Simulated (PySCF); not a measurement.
# UBP86/def2-SVP run of Si2H3ClF (SMILES F[SiH][SiH2]Cl)

Aim: the vertical doublet–quartet gap of Si2H3ClF at UBP86/def2-SVP, from 2 runs. 

The results are computed with PySCF 2.14.0.

## (1) The molecule

The species is Si2H3ClF (7 atoms), meant as a doublet with charge 0. As SMILES, `F[SiH][SiH2]Cl`. The shape is that of a PBE0-D4/def2-TZVP optimisation. This is one conformer, not always the lowest.

Bond lengths: F1–Si2 1.610 Å, Si2–Si3 2.344 Å, Si3–Cl4 2.062 Å, Si2–H5 1.492 Å, Si3–H6 1.486 Å, Si3–H7 1.483 Å. Angles: F1–Si2–Si3 111.0°, Si2–Si3–Cl4 104.1°, F1–Si2–H5 107.4°, Si3–Si2–H5 112.6°, Si2–Si3–H6 114.8°, Si2–Si3–H7 111.5°, Cl4–Si3–H6 108.3°, Cl4–Si3–H7 108.7°, H6–Si3–H7 109.2°.

## (2) A single-point energy at UBP86/def2-SVP

File mol.xyz:

```xyz
7

F     -0.711100    -1.904300     1.447600
Si    -0.864900    -1.133800     0.042900
Si     0.757100     0.544300    -0.177200
Cl     0.253100     1.504900    -1.930300
H     -2.255700    -0.597500    -0.021700
H      0.767100     1.548800     0.918100
H      2.115800    -0.030600    -0.325200
```

File input.py:

```python
from pyscf import gto, dft

system = gto.M(
    atom='mol.xyz',
    verbose=4,
    spin=1,
    basis='def2-svp',
    max_memory=1860,
)

mf = dft.UKS(system)
mf.xc = 'bp86'
mf.grids.level = 4
mf.conv_tol = 1e-10
mf.kernel()
if not mf.converged:
    mf = mf.newton().run(mf.mo_coeff, mf.mo_occ)

energy = mf.e_tot
print('Final energy', energy)
```

The run is started by

```
$ OMP_NUM_THREADS=1 python input.py
```

What it wrote:

```text
PySCF version 2.14.0

[INPUT] num. atoms = 7
[INPUT] num. electrons = 57
[INPUT] charge = 0
[INPUT] spin (= nelec alpha-beta = 2S) = 1
[INPUT] symmetry False subgroup None
[INPUT] Mole.unit = angstrom
[INPUT] Symbol           X                Y                Z      unit          X                Y                Z       unit  Magmom
[INPUT]  1 F     -0.711100000000  -1.904300000000   1.447600000000 AA   -1.343784247178  -3.598605459009   2.735567537920 Bohr   0.0
[INPUT]  2 Si    -0.864900000000  -1.133800000000   0.042900000000 AA   -1.634424125136  -2.142571480032   0.081069250744 Bohr   0.0
[INPUT]  3 Si     0.757100000000   0.544300000000  -0.177200000000 AA    1.430711648908   1.028577929601  -0.334859469273 Bohr   0.0
[INPUT]  4 Cl     0.253100000000   1.504900000000  -1.930300000000 AA    0.478289682127   2.843848844858  -3.647738338248 Bohr   0.0
[INPUT]  5 H     -2.255700000000  -0.597500000000  -0.021700000000 AA   -4.262655219181  -1.129111359428  -0.041007056903 Bohr   0.0
[INPUT]  6 H      0.767100000000   1.548800000000   0.918100000000 AA    1.449608910154   2.926807821726   1.734957554963 Bohr   0.0
[INPUT]  7 H      2.115800000000  -0.030600000000  -0.325200000000 AA    3.998282534355  -0.057825619412  -0.614538935709 Bohr   0.0

nuclear repulsion = 255.094451152267
number of shells = 39
number of NR pGTOs = 153
number of NR cGTOs = 83
basis = def2-svp
ecp = {}

******** <class 'pyscf.dft.uks.UKS'> ********
method = UKS
initial guess = minao
damping factor = 0
level_shift factor = 0
DIIS = <class 'pyscf.scf.diis.CDIIS'>
diis_start_cycle = 1
diis_space = 8
diis_damp = 0
SCF conv_tol = 1e-10
SCF conv_tol_grad = None
SCF max_cycles = 50
direct_scf = True
direct_scf_tol = 1e-13
number electrons alpha = 29  beta = 28
XC library pyscf.dft.libxc version 7.0.0
    S. Lehtola, C. Steigemann, M. J.T. Oliveira, and M. A.L. Marques.,  SoftwareX 7, 1–5 (2018)
XC functionals = bp86
    A. D. Becke.,  Phys. Rev. A 38, 3098 (1988)
    J. P. Perdew.,  Phys. Rev. B 33, 8822 (1986)
radial grids:
    Treutler-Ahlrichs [JCP 102, 346 (1995); DOI:10.1063/1.469408] (M4) radial grids

becke partition: Becke, JCP 88, 2547 (1988); DOI:10.1063/1.454033
pruning grids: <function nwchem_prune>
grids dens level: 4
symmetrized grids: False
atomic radii adjust function: <function treutler_atomic_radii_adjust>
small_rho_cutoff = 0
Set gradient conv threshold to 1e-05
tot grids = 162488
init E= -1140.67132252715
[... the frontier-level lines of each cycle are left out ...]


cycle= 1 E= -1140.48638732397  delta_E= 0.185  |g|= 0.436  |ddm|= 1.89
cycle= 2 E= -1140.0495732508  delta_E= 0.437  |g|= 1.17  |ddm|= 1.34
cycle= 3 E= -1140.55521777951  delta_E= -0.506  |g|= 0.0909  |ddm|= 1.05
cycle= 4 E= -1140.55848792981  delta_E= -0.00327  |g|= 0.0544  |ddm|= 0.217
cycle= 5 E= -1140.5601797963  delta_E= -0.00169  |g|= 0.0102  |ddm|= 0.0856
cycle= 6 E= -1140.56024853592  delta_E= -6.87e-05  |g|= 0.0031  |ddm|= 0.0198
cycle= 7 E= -1140.56025506957  delta_E= -6.53e-06  |g|= 0.000564  |ddm|= 0.00571
cycle= 8 E= -1140.56025532946  delta_E= -2.6e-07  |g|= 0.000186  |ddm|= 0.00139
cycle= 9 E= -1140.5602553503  delta_E= -2.08e-08  |g|= 5.47e-05  |ddm|= 0.000305
cycle= 10 E= -1140.56025535209  delta_E= -1.79e-09  |g|= 1.34e-05  |ddm|= 9.5e-05
cycle= 11 E= -1140.56025535224  delta_E= -1.43e-10  |g|= 6.07e-06  |ddm|= 3.26e-05
cycle= 12 E= -1140.56025535225  delta_E= -1.34e-11  |g|= 9.88e-07  |ddm|= 1.1e-05
Extra cycle  E= -1140.56025535225  delta_E= -1.82e-12  |g|= 1.69e-06  |ddm|= 3.26e-06
converged SCF energy = -1140.56025535225  <S^2> = 0.75195737  2S+1 = 2.0019564
Final energy -1140.5602553522529
```

It took 23 s on 1 thread of Arm Neoverse V1, shared host; peak memory 0.43 GiB.

## (3) The quartet, same level

mol.xyz, as its differences from that of step 2:

```diff
@@ -1,3 +1,3 @@
 7
-
+ClFH3Si2
 F     -0.711100    -1.904300     1.447600
```

File job.py:

```python
from pyscf import gto, dft

mol = gto.M(
    atom='mol.xyz',
    spin=3,
    basis='def2-svp',
    max_memory=1860,
    charge=0,
    verbose=3,
)

mf = dft.UKS(mol)
mf.xc = 'bp86'
mf.grids.level = 4
mf.conv_tol = 1e-10
mf.kernel()
if not mf.converged:
    mf = mf.newton().run(mf.mo_coeff, mf.mo_occ)

e_tot = mf.e_tot
print(f'total energy: {e_tot:.8f} hartree')
```

The run is started by

```
$ OMP_NUM_THREADS=1 python job.py
```

What it wrote:

```text
WARN: HOMO -0.0874761619948439 >= LUMO -0.301721022603062

WARN: HOMO -0.100318990421392 >= LUMO -0.207999273503536

WARN: HOMO -0.0931579269521414 >= LUMO -0.248124329858469

WARN: HOMO -0.0824523535122741 >= LUMO -0.254679343945283

WARN: HOMO -0.0908773432562997 >= LUMO -0.265028062014792

WARN: HOMO -0.0902866071090545 >= LUMO -0.263818791185051

WARN: HOMO -0.0901394812801435 >= LUMO -0.263018934458966

WARN: HOMO -0.0901764416095228 >= LUMO -0.262998697974711

WARN: HOMO -0.0904260300161432 >= LUMO -0.263094899735515

WARN: HOMO -0.090343127422575 >= LUMO -0.262969949388405

WARN: HOMO -0.0903839514587497 >= LUMO -0.262988180173577

WARN: HOMO -0.0903794472510273 >= LUMO -0.262982083171082

WARN: HOMO -0.0903821321075489 >= LUMO -0.262983904085148

WARN: HOMO -0.0903812426465294 >= LUMO -0.262983555707173

WARN: HOMO -0.0903811639195506 >= LUMO -0.262983370294665

WARN: HOMO -0.0903812023744739 >= LUMO -0.262983469278601

converged SCF energy = -1140.37618335291  <S^2> = 3.7521529  2S+1 = 4.0010763
total energy: -1140.37618335 hartree
```

Wall time 29 s (1 thread of Arm Neoverse V1, shared host); peak memory 0.43 GiB.

## (4) What came out

At UBP86/def2-SVP:

```
                                        quantity           value
                           doublet: total energy  -1140.56026 Eh
                          doublet: dipole moment          0.25 D
     doublet: HOMO energy (highest over α and β)        -5.30 eV
      doublet: LUMO energy (lowest over α and β)        -3.82 eV
                                   doublet: ⟨S²⟩           0.752
                           quartet: total energy  -1140.37618 Eh
                          quartet: dipole moment          1.12 D
     quartet: HOMO energy (highest over α and β)        -2.46 eV
                                   quartet: ⟨S²⟩           3.752
vertical energy of the quartet above the doublet        5.009 eV
```

What this shows: At this shape the quartet lies 5.01 eV (116 kcal/mol) above the doublet. Mulliken charges (doublet) run from -0.29 on F1 to +0.37 on Si2; they depend strongly on the basis.
